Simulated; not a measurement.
# Na2AgSbF6: normal modes, part 3 of 3

Aim: for Na2AgSbF6, relax the cell and get the zone-centre phonons.

DFT PBEsol, scalar-relativistic, plane waves, PAW.

## 4. The undisturbed cell

Contents of input.yaml:

```yaml
crystal:
  lattice:
    - [0.0, 4.5019867343, 4.5019867343]
    - [4.5019867343, 0.0, 4.5019867343]
    - [4.5019867343, 4.5019867343, 0.0]
  atoms:
    - { symbol: Na, position: [0.75, 0.75, 0.75] }
    - { symbol: Na, position: [0.25, 0.25, 0.25] }
    - { symbol: Ag, position: [0.5, 0.5, 0.5] }
    - { symbol: Sb, position: [0.0, 0.0, 0.0] }
    - { symbol: F, position: [0.7602568898, 0.2397431102, 0.2397431102] }
    - { symbol: F, position: [0.2397431102, 0.2397431102, 0.7602568898] }
    - { symbol: F, position: [0.2397431102, 0.7602568898, 0.7602568898] }
    - { symbol: F, position: [0.2397431102, 0.7602568898, 0.2397431102] }
    - { symbol: F, position: [0.7602568898, 0.2397431102, 0.7602568898] }
    - { symbol: F, position: [0.7602568898, 0.7602568898, 0.2397431102] }
basis:
  ecutwfc: 420
kpoints:
  mp_grid: { grid: [6, 6, 6] }
hamiltonian:
  xc: pbesol
scf:
  occupations: { method: gaussian, width: 0.05 }
output:
  forces: true
  stress: true
  eigenvalues: true
```

Launch:

```console
$ dft run input.yaml --threads 2 --pin off --max-ram 5120MiB --backend cpu --events-out ev --progress --plain --runs-dir out
```

The program printed:

```text
Warning: RAYON_NUM_THREADS=2 ignored (pool sized by the plan → 2); use --threads N
Engine: dft, aarch64-unknown-linux-gnu
Pseudopotentials: kind: paw
Pseudopotential: Na, paw, valence charge 9, recommended cutoff 420 eV (normal), Na.paw
Pseudopotential: Ag, paw, valence charge 19, recommended cutoff 420 eV (normal), Ag.paw
Pseudopotential: Sb, paw, valence charge 15, recommended cutoff 420 eV (normal), Sb.paw
Pseudopotential: F, paw, valence charge 7, recommended cutoff 420 eV (normal), F.paw
Functional definition: PBEsol
  exchange = pbesol_x
  correlation = pbesol_c
Crystal: 10 atoms, lattice volume = 182.491 Å³
Basis set: ecut = 420 eV, 3527 PW (Γ), exchange–correlation on 90×90×90 points (8 copies of the dense FFT grid, shifted against one another)
Bands: 57, of which v1, the nominal top of the filled ones, is band 47 counted from 1 (46 counted from 0)
Symmetry: 48 space group operations
Space group: Fm-3m (ITA 225), of the structure as read, at distance tolerance 5.7e-5 Å
k-points: 16 of 216
Non-local potential: Na, projectors of the file, l = 0: 3, l = 1: 2, l = 2: 1
Non-local potential: Ag, projectors of the file, l = 0: 3, l = 1: 2, l = 2: 2, l = 3: 1
Non-local potential: Sb, projectors of the file, l = 0: 2, l = 1: 2, l = 2: 2, l = 3: 2
Non-local potential: F, projectors of the file, l = 0: 2, l = 1: 2, l = 2: 1
PAW form: soft (Blöchl's): semilocal exchange-correlation on the pseudo side does not see the compensation charge
PAW frozen core: Na, regenerated for the run's functional, and the local potential with it (the file was generated under x = pbe(κ = 0.804, μ = 0.2195149727645171), c = pbe(β = 0.06672455060314922))
PAW frozen core: Ag, regenerated for the run's functional, and the local potential with it (the file was generated under x = pbe(κ = 0.804, μ = 0.2195149727645171), c = pbe(β = 0.06672455060314922))
PAW frozen core: Sb, regenerated for the run's functional, and the local potential with it (the file was generated under x = pbe(κ = 0.804, μ = 0.2195149727645171), c = pbe(β = 0.06672455060314922))
PAW frozen core: F, regenerated for the run's functional, and the local potential with it (the file was generated under x = pbe(κ = 0.804, μ = 0.2195149727645171), c = pbe(β = 0.06672455060314922))
PAW one-centre angular grid: Na, 110 points (default); XC on 64 Gauss nodes
PAW one-centre angular grid: Ag, 590 points (default); XC on 64 Gauss nodes
PAW one-centre angular grid: Sb, 590 points (default); XC on 64 Gauss nodes
PAW one-centre angular grid: F, 110 points (default); XC on 64 Gauss nodes
Initial density: superposition of atomic densities (neutral atoms: chi_scale 0, normalization atom), corrected by the library's trained network
Initial wavefunctions: pseudopotential atomic-orbital guess
Functional: x = pbesol(κ = 0.804, μ = 0.12345679012345678), c = pbesol(β = 0.046)
SCF iter   1: F=—  HF=-21687.791791 eV  |F-HF|=—  |Δ(HF+E_count)|=         —  Δρ=1.22e-2  dr2=1.86e-1  ethr=1.77e-3  ⟨swp⟩=6.2  Hψ=3586  notcnv=0  defer=5
preconditioner: auto → Resta (q_TF=auto, 2.443 Å⁻¹)  ε∞=3.1  [insulator: Δε(μ)=1.455 eV  Ē_g=16.002 eV  σ=0.050 eV  W_gap=1.00  n_scr=58 (ndim 8)  ℏωp=23.3 eV  f_vac=0.300  D(μ)=0.00/eV (n_scr^D=0)  ε∞_Penn≈3.1]
SCF iter   2: F=—  HF=-21687.743581 eV  |F-HF|=—  |Δ(HF+E_count)|=   4.82e-2  Δρ=3.52e-3  dr2=1.14e-2  ethr=1.98e-4  ⟨swp⟩=2.2  Hψ=1628  notcnv=0  defer=67
SCF iter   3: F=—  HF=-21687.740987 eV  |F-HF|=—  |Δ(HF+E_count)|=   2.59e-3  Δρ=9.25e-4  dr2=1.64e-3  ethr=1.21e-5  ⟨swp⟩=2.0  Hψ=1314  notcnv=0  defer=51
automatic band count: iteration 3 solves 56 bands in place of 57: the levels show a gap, and the empty bands left out lie too high to hold charge; the band table lists the bands solved (type scf.n_extra_bands for more)
SCF iter   4: F=—  HF=-21687.740818 eV  |F-HF|=—  |Δ(HF+E_count)|=   1.68e-4  Δρ=2.39e-4  dr2=8.51e-5  ethr=1.74e-6  ⟨swp⟩=2.2  Hψ=1283  notcnv=0  defer=51
SCF iter   5: F=—  HF=-21687.740935 eV  |F-HF|=—  |Δ(HF+E_count)|=   1.17e-4  Δρ=7.43e-5  dr2=9.41e-6  ethr=9.05e-8  ⟨swp⟩=2.0  Hψ=1597  notcnv=0  defer=51
SCF iter   6: F=—  HF=-21687.740936 eV  |F-HF|=—  |Δ(HF+E_count)|=   5.75e-7  Δρ=2.17e-5  dr2=1.07e-6  ethr=1.00e-8  ⟨swp⟩=2.0  Hψ=1597  notcnv=0  defer=51
SCF iter   7: F=-21687.740937 eV  HF=-21687.740937 eV  |F-HF|=1.00e-7  |Δ(HF+E_count)|=   8.89e-7  Δρ=5.01e-6  dr2=9.28e-8  ethr=1.06e-10  ⟨swp⟩=8.6  Hψ=4283  notcnv=0
SCF 1 converged in 7 iterations: F = -21687.740937 eV  dr2 = 9.28e-8
SCF converged after 7 iterations
Free energy (F): -21687.740937 eV
Harris-Foulkes:  -21687.740937 eV  (|F-HF|=1.00e-7)
Internal energy: -21687.740937 eV  (E = F + TS)
E sigma→0 (E₀):  -21687.740937 eV
Fermi energy:    5.539201 eV
--- Per-component energies (eV) ---
  E_band       = -1361.213562
  E_kinetic    = 2211.390874
  E_local      = -12065.622766  (includes V_loc(G=0)·N_el)
  E_nonlocal   = 1124.024327
  E_hartree    = 4891.290264
  E_xc         = -867.033877
  E_vxc        = -1034.669797  (∫ρ·V_xc dr)
  E_paw        = -10003.634730  (= ΣΔE_a)
  E_vpaw       = -1378.913075  (= ΣTr[D̂ρ^β])
  E_aug_tail   = 0.012491  (compensation charges beyond the density's cutoff)
  E_ewald      = -6979.186159
  E_core_change = 1.018639  (= ΣΔE_core)
  E_smearing   = -0.000000  (= −TS)
  E_closure    = 0.000000  (closes the sum)
  Σ components = -21687.740937   (vs F -21687.740937, Δ=0.00e0)
--- Forces (eV/Å), atoms counted from 1 ---
  atom   1  Na    -0.00000000     0.00000000     0.00000000
  atom   2  Na     0.00000000     0.00000000     0.00000000
  atom   3  Ag     0.00000000     0.00000000     0.00000000
  atom   4  Sb    -0.00000000    -0.00000000    -0.00000000
  atom   5  F      0.00029842    -0.00000000     0.00000000
  atom   6  F     -0.00000000     0.00000000     0.00029842
  atom   7  F     -0.00029842     0.00000000     0.00000000
  atom   8  F      0.00000000     0.00029842    -0.00000000
  atom   9  F     -0.00000000    -0.00029842     0.00000000
  atom  10  F     -0.00000000     0.00000000    -0.00029842
  max |Σ_I F_I| component: 5.26e-18 eV/Å
--- Stress (GPa, compression-positive) ---
       -0.007853       0.000000       0.000000
        0.000000      -0.007853      -0.000000
        0.000000      -0.000000      -0.007853
  P = ⅓ Tr σ = -0.0079 GPa (-0.079 kbar)
--- Band table (eV; the first three rows and the last of 16) ---
  k-point 0: bands = ["-84.7882", "-48.3749", "-48.3749", "-48.3749", "-48.2159", "-48.2158", "-25.0125", "-25.0125", "-24.9119", "-24.9119", "-24.9119", "-20.2773", "-20.2773", "-20.2773", "-20.2758", "-20.2758", "-20.2758", "-19.0089", "-18.6468", "-18.6468", "-18.6468", "-18.3795", "-18.3795", "-5.5974", "-2.0555", "-2.0555", "-2.0555", "-0.9558", "-0.9558", "-0.8393", "-0.8393", "-0.8393", "0.1114", "0.1114", "0.1114", "0.1519", "0.1519", "0.1519", "0.5431", "0.5431", "0.5431", "2.2461", "2.7066", "2.7066", "2.7066", "3.6665", "3.6665", "6.6351", "8.2445", "8.2445", "8.2445", "9.1413", "10.5571", "11.3283", "11.3283", "11.3283"]
  k-point 1: bands = ["-84.7882", "-48.3749", "-48.3749", "-48.3749", "-48.2159", "-48.2158", "-25.0125", "-25.0125", "-24.9119", "-24.9119", "-24.9119", "-20.2775", "-20.2773", "-20.2773", "-20.2763", "-20.2759", "-20.2759", "-18.9948", "-18.6611", "-18.6445", "-18.6445", "-18.3818", "-18.3818", "-5.5551", "-2.1434", "-2.0751", "-2.0751", "-0.8868", "-0.8868", "-0.8139", "-0.7854", "-0.7854", "-0.0527", "0.0623", "0.0623", "0.1381", "0.1381", "0.1733", "0.4971", "0.4971", "0.5190", "2.5218", "2.7118", "2.7168", "2.7168", "3.5827", "3.5827", "6.6095", "8.1533", "8.3896", "8.3896", "9.1439", "10.4853", "11.3208", "11.3208", "11.4963"]
  k-point 2: bands = ["-84.7882", "-48.3749", "-48.3749", "-48.3749", "-48.2159", "-48.2158", "-25.0125", "-25.0125", "-24.9119", "-24.9119", "-24.9119", "-20.2781", "-20.2774", "-20.2772", "-20.2772", "-20.2764", "-20.2764", "-18.9624", "-18.6942", "-18.6399", "-18.6399", "-18.3863", "-18.3863", "-5.4650", "-2.3227", "-2.1097", "-2.1097", "-0.7438", "-0.7438", "-0.7330", "-0.6213", "-0.6213", "-0.3444", "-0.1279", "-0.1279", "0.1446", "0.1446", "0.2292", "0.4033", "0.4033", "0.4596", "2.7031", "2.7345", "2.7345", "3.0669", "3.4271", "3.4271", "6.4442", "7.9781", "8.6838", "8.6838", "9.3407", "10.4578", "11.0069", "11.0069", "11.8404"]
  k-point 15: bands = ["-84.7882", "-48.3749", "-48.3749", "-48.3749", "-48.2159", "-48.2158", "-25.0127", "-25.0125", "-24.9119", "-24.9119", "-24.9119", "-20.2805", "-20.2793", "-20.2781", "-20.2764", "-20.2755", "-20.2754", "-18.9354", "-18.6626", "-18.6508", "-18.6485", "-18.4303", "-18.3824", "-5.4482", "-2.1714", "-1.9215", "-1.8740", "-1.1662", "-0.8085", "-0.8044", "-0.5831", "-0.2053", "-0.1699", "-0.1604", "-0.1193", "-0.0524", "-0.0454", "0.0533", "0.0696", "0.2656", "0.4682", "2.1363", "2.7272", "2.7680", "2.7919", "3.5155", "4.6979", "7.4083", "7.4503", "7.7826", "9.2309", "9.4242", "9.8811", "10.2678", "11.4591", "11.8214"]
```

Run time: 4.6 s. Hardware: 2 threads of Arm Neoverse V1, shared host; peak memory 0.54 GiB.

The reference gives a free energy of -21687.7409 eV, pressure -0.01 GPa, largest force 0.000 eV/Å and gap on the mesh 1.50 eV.

## 5. Zone-centre phonons by finite displacements

input.yaml: that of step 4 with these lines changed.

```diff
@@ -25,4 +25,8 @@
 output:
-  forces: true
-  stress: true
   eigenvalues: true
+phonons:
+  method: fd
+  supercell: [1, 1, 1]
+  amplitude: 0.02
+  eigenvectors: true
+  dielectric: false
```

Launch:

```console
$ dft run input.yaml --threads 2 --pin off --max-ram 5120MiB --backend cpu --events-out ev --progress --plain --runs-dir out
```

The program printed (excerpt; [...] marks lines left out):

```text
Warning: RAYON_NUM_THREADS=2 ignored (pool sized by the plan → 2); use --threads N
[...]
[... 5 set-up lines as earlier in the session ...]
[...]
  Γ frequencies (cm⁻¹): -135.13 -135.13 -135.13 -126.09 -126.09 -126.09 -119.45 -119.45 -119.45 -82.30 -82.30 -82.30 0.00 0.00 0.00 71.23 71.23 71.23 155.24 155.24 155.24 160.60 160.60 160.60 308.90 308.90 308.90 344.96 344.96 453.82
  density of states and harmonic sums: on the 12×12×12 q-mesh, interpolated from the force constants of a 1×1×1 supercell (no non-analytic term)
  largest difference from the sums on the solved wave vectors: F 6.86e-1 eV, S 9.25e-4 and C_V 2.57e-4 eV/K
[...]
```

Run time: 1.9 min. Hardware: 2 threads of Arm Neoverse V1, shared host; peak memory 0.83 GiB.

The modes, lowest first (cm⁻¹, without the LO–TO term): 1: 135i, 2: 135i, 3: 135i, 4: 126i, 5: 126i, 6: 126i, 7: 119i, 8: 119i, 9: 119i, 10: 82i, 11: 82i, 12: 82i, 13: 0, 14: 0, 15: 0, 16: 71, 17: 71, 18: 71, 19: 155, 20: 155, 21: 155, 22: 161, 23: 161, 24: 161, 25: 309, 26: 309, 27: 309, 28: 345, 29: 345, 30: 454. Three modes near zero are the rigid translations.

## 6. What came out

What follows sums up all 3 parts. Changes of volume or cell count from the first structure of part 1.

```
                                                               quantity                                                                      value
                                            relaxed cell (conventional)  a = 9.004 Å, b = 9.004 Å, c = 9.004 Å, α = 90.00°, β = 90.00°, γ = 90.00°
                                                   space group (0.01 Å)                                                            Fm-3m (No. 225)
                                                                 volume                                                              18.25 Å³/atom
formation energy (elements from runs with the same settings, not shown)                                                              -1.98 eV/atom
                                                                  modes                                                   30 from 135i to 454 cm⁻¹
```

**Reading.** Relaxation lowered the volume by 4.5 %. 12 modes are unstable at this geometry, the strongest at 135i cm⁻¹. Spin-orbit coupling is left out, which matters for the bands of Sb.
